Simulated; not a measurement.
# C₂H₆BS radical: one molecule under many settings

Aim: run C₂H₆BS radical under a spread of inputs, and see what each costs and gives.

Program: an electronic-structure code, Gaussian basis. Level of theory: the settings change from run to run. These are calculated values, not measurements.

**1. The geometry**

The geometry comes from an earlier relaxation with PBE0-D4 in a triple-zeta def2 set; it is a stationary point, not always the lowest conformer.

SMILES `CC[B]S`, 10 atoms, charge 0, spin multiplicity 2.

Atoms are counted from 1 here; the program's logs count them from 0.

Bond lengths: C1–C2 1.527 Å, C1–H5 1.093 Å, C1–H6 1.092 Å, C1–H7 1.092 Å, C2–B3 1.548 Å, C2–H8 1.101 Å, C2–H9 1.099 Å, B3–S4 1.745 Å, S4–H10 1.361 Å. Angles: C2–C1–H5 111.3°, C2–C1–H6 111.1°, C2–C1–H7 111.0°, H5–C1–H6 107.7°, H5–C1–H7 108.1°, H6–C1–H7 107.4°, C1–C2–B3 116.4°, C1–C2–H8 109.5°, C1–C2–H9 110.5°, B3–C2–H8 104.8°, B3–C2–H9 109.9°, H8–C2–H9 105.0°, C2–B3–S4 134.7°, B3–S4–H10 101.5°.

**2. wB97/aug-cc-pVDZ**

Options: density fitting with def2-universal-jkfit, high accuracy.

The input, in.yaml:

```yaml
crystal:
  periodic: [false, false, false]
  atoms:
    - {symbol: C, position_ang: [0.289607, 1.458148, -0.024901]}
    - {symbol: C, position_ang: [-0.274989, 0.056617, 0.198217]}
    - {symbol: B, position_ang: [0.728084, -1.116384, 0.085550]}
    - {symbol: S, position_ang: [0.588444, -2.821396, -0.260107]}
    - {symbol: H, position_ang: [-0.476357, 2.223283, 0.122006]}
    - {symbol: H, position_ang: [0.679560, 1.568269, -1.038984]}
    - {symbol: H, position_ang: [1.110921, 1.663384, 0.664292]}
    - {symbol: H, position_ang: [-0.681326, -0.018343, 1.218829]}
    - {symbol: H, position_ang: [-1.134714, -0.122114, -0.463369]}
    - {symbol: H, position_ang: [-0.746031, -2.942664, -0.498631]}
basis:
  gaussian: {orbitals: aug-cc-pVDZ, fitting: {mean_field: def2-universal-jkfit}}
magnetization: {spin_polarized: true, initial_magnetization: 1}
hamiltonian: {xc: {name: wB97}}
accuracy: high
```

On the command line:

```
$ dft run in.yaml --threads 4 --pin off --events-out ev --progress --plain --max-ram 10444MiB
```

What it wrote:

```text
Functional definition: wB97
  name "wB97"
  cite "Chai & Head-Gordon, J. Chem. Phys. 128, 084106 (2008) doi:10.1063/1.2834918"
  cite "Becke, J. Chem. Phys. 107, 8554 (1997) doi:10.1063/1.475007"
  parameter omega = 0.4/bohr
  parameter cx1 = 1.13116
  parameter cx2 = -2.74915
  parameter cx3 = 12.0900
  parameter cx4 = -5.71642
  parameter css1 = -2.55352
  parameter css2 = 11.8926
  parameter css3 = -26.9452
  parameter css4 = 17.0927
  parameter cos1 = 3.99051
  parameter cos2 = -17.0066
  parameter cos3 = 1.07292
  parameter cos4 = 8.88211
  # The coefficients of nought are those of the uniform gas.
  exchange = spin_sum(e_x_unif_sr(omega)*poly(b97_u_x, 1, cx1, cx2, cx3, cx4)) + exact_x_lr(omega)
  correlation = spin_sum(e_c_pw_same_spin*poly(b97_u_same, 1, css1, css2, css3, css4))
      + integral(e_c_pw_opposite_spin*poly(b97_u_opposite, 1, cos1, cos2, cos3, cos4))
461 factors; integrals over basis functions are off by at most 3.5e-1 eV
461 factors; integrals over basis functions are off by at most 3.8e-3 eV
mean field evaluation 1: about -13677.6265 eV, gradient 2.8e1 eV
mean field evaluation 2: about -13680.0902 eV, gradient 1.9e1 eV
mean field evaluation 4: about -13682.0065 eV, gradient 7.4e-1 eV
mean field evaluation 8: about -13682.0129 eV, gradient 5.2e-2 eV
mean field evaluation 16: about -13682.0131 eV, gradient 5.7e-4 eV
mean field evaluation 32: about -13682.0131 eV, gradient 4.6e-8 eV
mean field -13682.01310920 eV, -502.8047077615 hartree, gradient 4.6e-8 eV, S^2 0.753130; 0 other end points of the search recorded, 0 dependent functions left out
reference -13682.01310695 eV, -502.8047076788 hartree; 20, 19 occupied and 130, 131 virtual orbitals, 461 factors
Total energy: -13682.01310695 eV, -502.8047076788 hartree
```

Run time: 64 s. Hardware: 4 threads of AMD EPYC, shared host; peak memory 0.87 GiB.

⟨S²⟩ 0.753.

**3. BHLYP/aug-pcseg-2**

This run has D3(BJ) with three-body dispersion, the search for lower states set to off.

Changes to in.yaml since step 2:

```diff
@@ -14,5 +14,5 @@
 basis:
-  gaussian: {orbitals: aug-cc-pVDZ, fitting: {mean_field: def2-universal-jkfit}}
+  gaussian: {orbitals: aug-pcseg-2}
 magnetization: {spin_polarized: true, initial_magnetization: 1}
-hamiltonian: {xc: {name: wB97}}
-accuracy: high
+hamiltonian: {xc: {name: BHLYP}, dispersion: d3bjatm}
+scf: {lower_state_search: off}
```

Launched as before.

What it wrote (excerpt; [...] marks lines left out):

```text
Functional definition: BHLYP
  name "BHLYP"
  cite "Becke, J. Chem. Phys. 98, 1372 (1993) doi:10.1063/1.464304"
  cite "Becke, Phys. Rev. A 38, 3098 (1988) doi:10.1103/PhysRevA.38.3098"
  cite "Lee, Yang & Parr, Phys. Rev. B 37, 785 (1988) doi:10.1103/PhysRevB.37.785"
[...]
1431 factors; their error is unknown
[...]
mean field -13682.23073699 eV, -502.8127054355 hartree, gradient 6.3e-6 eV, S^2 0.753892; 0 other end points of the search recorded, 0 dependent functions left out
reference -13682.23095349 eV, -502.8127133914 hartree; 20, 19 occupied and 306, 307 virtual orbitals, 1431 factors
Total energy: -13682.49903376 eV, -502.8225651598 hartree
Checks for a lower state left out: stability, starts, cluster_reference, orbital_swaps, neighbouring_geometries, increment
```

It took 21 s on 4 threads of AMD EPYC, shared host; peak memory 1.2 GiB.

⟨S²⟩ 0.754.

**4. r2SCAN50/cc-pVTZ-DK**

Options: atoms shaken by 0.15 Å, D3(BJ) with three-body dispersion, the search for lower states set to full.

The input, in.yaml:

```yaml
crystal:
  periodic: [false, false, false]
  atoms:
    - {symbol: C, position_ang: [0.364482, 1.407067, -0.206011]}
    - {symbol: C, position_ang: [-0.391508, -0.217901, 0.296230]}
    - {symbol: B, position_ang: [0.565554, -1.004395, -0.054525]}
    - {symbol: S, position_ang: [0.694635, -2.829744, -0.285450]}
    - {symbol: H, position_ang: [-0.754245, 1.986170, 0.195809]}
    - {symbol: H, position_ang: [0.410636, 1.486066, -0.973546]}
    - {symbol: H, position_ang: [1.138681, 1.794440, 0.597817]}
    - {symbol: H, position_ang: [-0.748219, 0.086547, 1.110468]}
    - {symbol: H, position_ang: [-0.964716, 0.145716, -0.352057]}
    - {symbol: H, position_ang: [-0.965990, -2.940290, -0.618709]}
basis:
  gaussian: {orbitals: cc-pVTZ-DK}
magnetization: {spin_polarized: true, initial_magnetization: 1}
hamiltonian: {xc: {name: r2SCAN50}, dispersion: d3bjatm}
scf: {lower_state_search: full}
output: {forces: true}
```

Same command.

What it wrote (excerpt; [...] marks lines left out):

```text
Functional definition: r2SCAN50
  name "r2SCAN50"
  cite "Bursch, Neugebauer, Ehlert & Grimme, J. Chem. Phys. 156, 134105 (2022) doi:10.1063/5.0086040"
  cite "Furness, Kaplan, Ning, Perdew & Sun, J. Phys. Chem. Lett. 11, 8208 (2020) doi:10.1021/acs.jpclett.0c02405"
  cite "Furness, Kaplan, Ning, Perdew & Sun, J. Phys. Chem. Lett. 11, 9248 (2020) doi:10.1021/acs.jpclett.0c03077"
  parent r2scan
[...]
1318 factors; their error is unknown
[...]
mean field -13701.97276771 eV, -503.5382116828 hartree, gradient 3.5e-5 eV, S^2 0.787232; 4 other end points of the search recorded, 0 dependent functions left out
[...]
reference -13701.97277547 eV, -503.5382119680 hartree; 20, 19 occupied and 188, 189 virtual orbitals, 1318 factors
Total energy: -13702.04490212 eV, -503.5408625732 hartree
Relativity: scalar
Atom 0 at     0.364482     1.407067    -0.206011 Å, force    -5.630692    -1.000791    34.457039 eV/Å
Atom 1 at    -0.391508    -0.217901     0.296230 Å, force     1.112902     6.421392    -0.374614 eV/Å
Atom 2 at     0.565554    -1.004395    -0.054525 Å, force     8.389256    -9.999827    -2.126876 eV/Å
Atom 3 at     0.694635    -2.829744    -0.285450 Å, force    -3.893354     2.066993    -0.952462 eV/Å
Atom 4 at    -0.754245     1.986170     0.195809 Å, force     3.784507    -1.047260    -1.624184 eV/Å
Atom 5 at     0.410636     1.486066    -0.973546 Å, force     2.568489     2.661506   -28.813667 eV/Å
Atom 6 at     1.138681     1.794440     0.597817 Å, force    -1.489175    -1.156516    -2.645104 eV/Å
Atom 7 at    -0.748219     0.086547     1.110468 Å, force    -2.437582     1.348091     6.882101 eV/Å
Atom 8 at    -0.964716     0.145716    -0.352057 Å, force    -5.887251     0.948138    -5.648660 eV/Å
Atom 9 at    -0.965990    -2.940290    -0.618709 Å, force     3.482900    -0.241726     0.846427 eV/Å
Dipole moment:    -0.349876     0.468522     0.046036 e Å
```

Wall time 56 s (4 threads of AMD EPYC, shared host); peak memory 0.73 GiB.

Largest force 34.928 eV/Å, dipole 2.82 D, ⟨S²⟩ 0.787.

**5. rPW86-PBE/STO-3G**

This run has the search for lower states set to light.

The input, in.yaml:

```yaml
crystal:
  periodic: [false, false, false]
  atoms:
    - {symbol: C, position_ang: [0.289607, 1.458148, -0.024901]}
    - {symbol: C, position_ang: [-0.274989, 0.056617, 0.198217]}
    - {symbol: B, position_ang: [0.728084, -1.116384, 0.085550]}
    - {symbol: S, position_ang: [0.588444, -2.821396, -0.260107]}
    - {symbol: H, position_ang: [-0.476357, 2.223283, 0.122006]}
    - {symbol: H, position_ang: [0.679560, 1.568269, -1.038984]}
    - {symbol: H, position_ang: [1.110921, 1.663384, 0.664292]}
    - {symbol: H, position_ang: [-0.681326, -0.018343, 1.218829]}
    - {symbol: H, position_ang: [-1.134714, -0.122114, -0.463369]}
    - {symbol: H, position_ang: [-0.746031, -2.942664, -0.498631]}
basis:
  gaussian: {orbitals: STO-3G}
magnetization: {spin_polarized: true, initial_magnetization: 1}
hamiltonian: {xc: {name: rPW86-PBE}}
scf: {lower_state_search: light}
output: {forces: true}
```

Same command.

What it wrote (excerpt; [...] marks lines left out):

```text
Functional definition: rPW86-PBE
  name "rPW86-PBE"
  cite "Murray, Lee & Langreth, J. Chem. Theory Comput. 5, 2754 (2009) doi:10.1021/ct900365q"
  cite "Perdew, Burke & Ernzerhof, Phys. Rev. Lett. 77, 3865 (1996) doi:10.1103/PhysRevLett.77.3865"
  parent pbe
[...]
384 factors; integrals over basis functions are off by at most 9.7e-5 eV
[...]
mean field -13543.44091954 eV, -497.7122737192 hartree, gradient 8.3e-5 eV, S^2 0.754865; 0 other end points of the search recorded, 0 dependent functions left out
[...]
reference -13543.44099210 eV, -497.7122763857 hartree; 20, 19 occupied and 10, 11 virtual orbitals, 384 factors
Total energy: -13543.44099210 eV, -497.7122763857 hartree
Atom 0 at     0.289607     1.458148    -0.024901 Å, force     0.219717     0.559829    -0.116651 eV/Å
Atom 1 at    -0.274989     0.056617     0.198217 Å, force    -0.536290    -0.992112     0.065081 eV/Å
Atom 2 at     0.728084    -1.116384     0.085550 Å, force     1.018980    -0.897317    -0.107955 eV/Å
Atom 3 at     0.588444    -2.821396    -0.260107 Å, force     0.863954     0.368751     0.207264 eV/Å
Atom 4 at    -0.476357     2.223283     0.122006 Å, force    -0.418578     0.447772     0.088917 eV/Å
Atom 5 at     0.679560     1.568269    -1.038984 Å, force     0.193310     0.058275    -0.562454 eV/Å
Atom 6 at     1.110921     1.663384     0.664292 Å, force     0.432875     0.122322     0.398405 eV/Å
Atom 7 at    -0.681326    -0.018343     1.218829 Å, force    -0.286816     0.182066     0.533536 eV/Å
Atom 8 at    -1.134714    -0.122114    -0.463369 Å, force    -0.543671     0.177823    -0.348166 eV/Å
Atom 9 at    -0.746031    -2.942664    -0.498631 Å, force    -0.943481    -0.027409    -0.157977 eV/Å
Dipole moment:    -0.201587    -0.084885    -0.022857 e Å
```

Wall time 3.8 s (4 threads of AMD EPYC, shared host).

Largest force 1.362 eV/Å, dipole 1.06 D, ⟨S²⟩ 0.755.

**6. RPBE/def2-mTZVPP**

This run has multiplicity 4, coordinates scaled by 0.92.

The input, in.yaml:

```yaml
crystal:
  periodic: [false, false, false]
  atoms:
    - {symbol: C, position_ang: [0.266438, 1.341496, -0.022909]}
    - {symbol: C, position_ang: [-0.252990, 0.052088, 0.182360]}
    - {symbol: B, position_ang: [0.669837, -1.027073, 0.078706]}
    - {symbol: S, position_ang: [0.541368, -2.595685, -0.239298]}
    - {symbol: H, position_ang: [-0.438248, 2.045421, 0.112246]}
    - {symbol: H, position_ang: [0.625196, 1.442808, -0.955866]}
    - {symbol: H, position_ang: [1.022047, 1.530313, 0.611149]}
    - {symbol: H, position_ang: [-0.626820, -0.016876, 1.121322]}
    - {symbol: H, position_ang: [-1.043937, -0.112345, -0.426300]}
    - {symbol: H, position_ang: [-0.686349, -2.707251, -0.458740]}
basis:
  gaussian: {orbitals: def2-mTZVPP}
magnetization: {spin_polarized: true, initial_magnetization: 3}
hamiltonian: {xc: {name: RPBE}}
output: {forces: true}
```

Same command.

What it wrote (excerpt; [...] marks lines left out):

```text
Functional definition: RPBE
  name "RPBE"
  cite "Hammer, Hansen & Nørskov, Phys. Rev. B 59, 7413 (1999) doi:10.1103/PhysRevB.59.7413"
  cite "Perdew, Burke & Ernzerhof, Phys. Rev. Lett. 77, 3865 (1996) doi:10.1103/PhysRevLett.77.3865"
[...]
1138 factors; their error is unknown
[...]
mean field -13675.17665931 eV, -502.5534728618 hartree, gradient 1.4e-5 eV, S^2 3.756570; 5 other end points of the search recorded, 0 dependent functions left out
[...]
reference -13675.17670037 eV, -502.5534743710 hartree; 21, 18 occupied and 93, 96 virtual orbitals, 1138 factors
Total energy: -13675.17670037 eV, -502.5534743710 hartree
Atom 0 at     0.266438     1.341496    -0.022909 Å, force    -0.141420     0.333311     0.351340 eV/Å
Atom 1 at    -0.252990     0.052088     0.182360 Å, force    -0.190548     0.384536    -0.965226 eV/Å
Atom 2 at     0.669837    -1.027073     0.078706 Å, force     5.014474     4.032982     1.780475 eV/Å
Atom 3 at     0.541368    -2.595685    -0.239298 Å, force     3.189345    -7.488888    -1.195722 eV/Å
Atom 4 at    -0.438248     2.045421     0.112246 Å, force    -2.874244     3.134747     0.444989 eV/Å
Atom 5 at     0.625196     1.442808    -0.955866 Å, force     1.512436     0.536942    -3.922828 eV/Å
Atom 6 at     1.022047     1.530313     0.611149 Å, force     3.167296     0.867258     2.499091 eV/Å
Atom 7 at    -0.626820    -0.016876     1.121322 Å, force    -1.845177    -0.279795     4.073992 eV/Å
Atom 8 at    -1.043937    -0.112345    -0.426300 Å, force    -3.420415    -0.487714    -2.348411 eV/Å
Atom 9 at    -0.686349    -2.707251    -0.458740 Å, force    -4.411748    -1.033380    -0.717701 eV/Å
Dipole moment:    -0.449281    -0.222773    -0.043796 e Å
```

Wall time 10 s (4 threads of AMD EPYC, shared host).

Largest force 8.227 eV/Å, dipole 2.42 D, ⟨S²⟩ 3.757.

(Continued in part 2 of 2.)
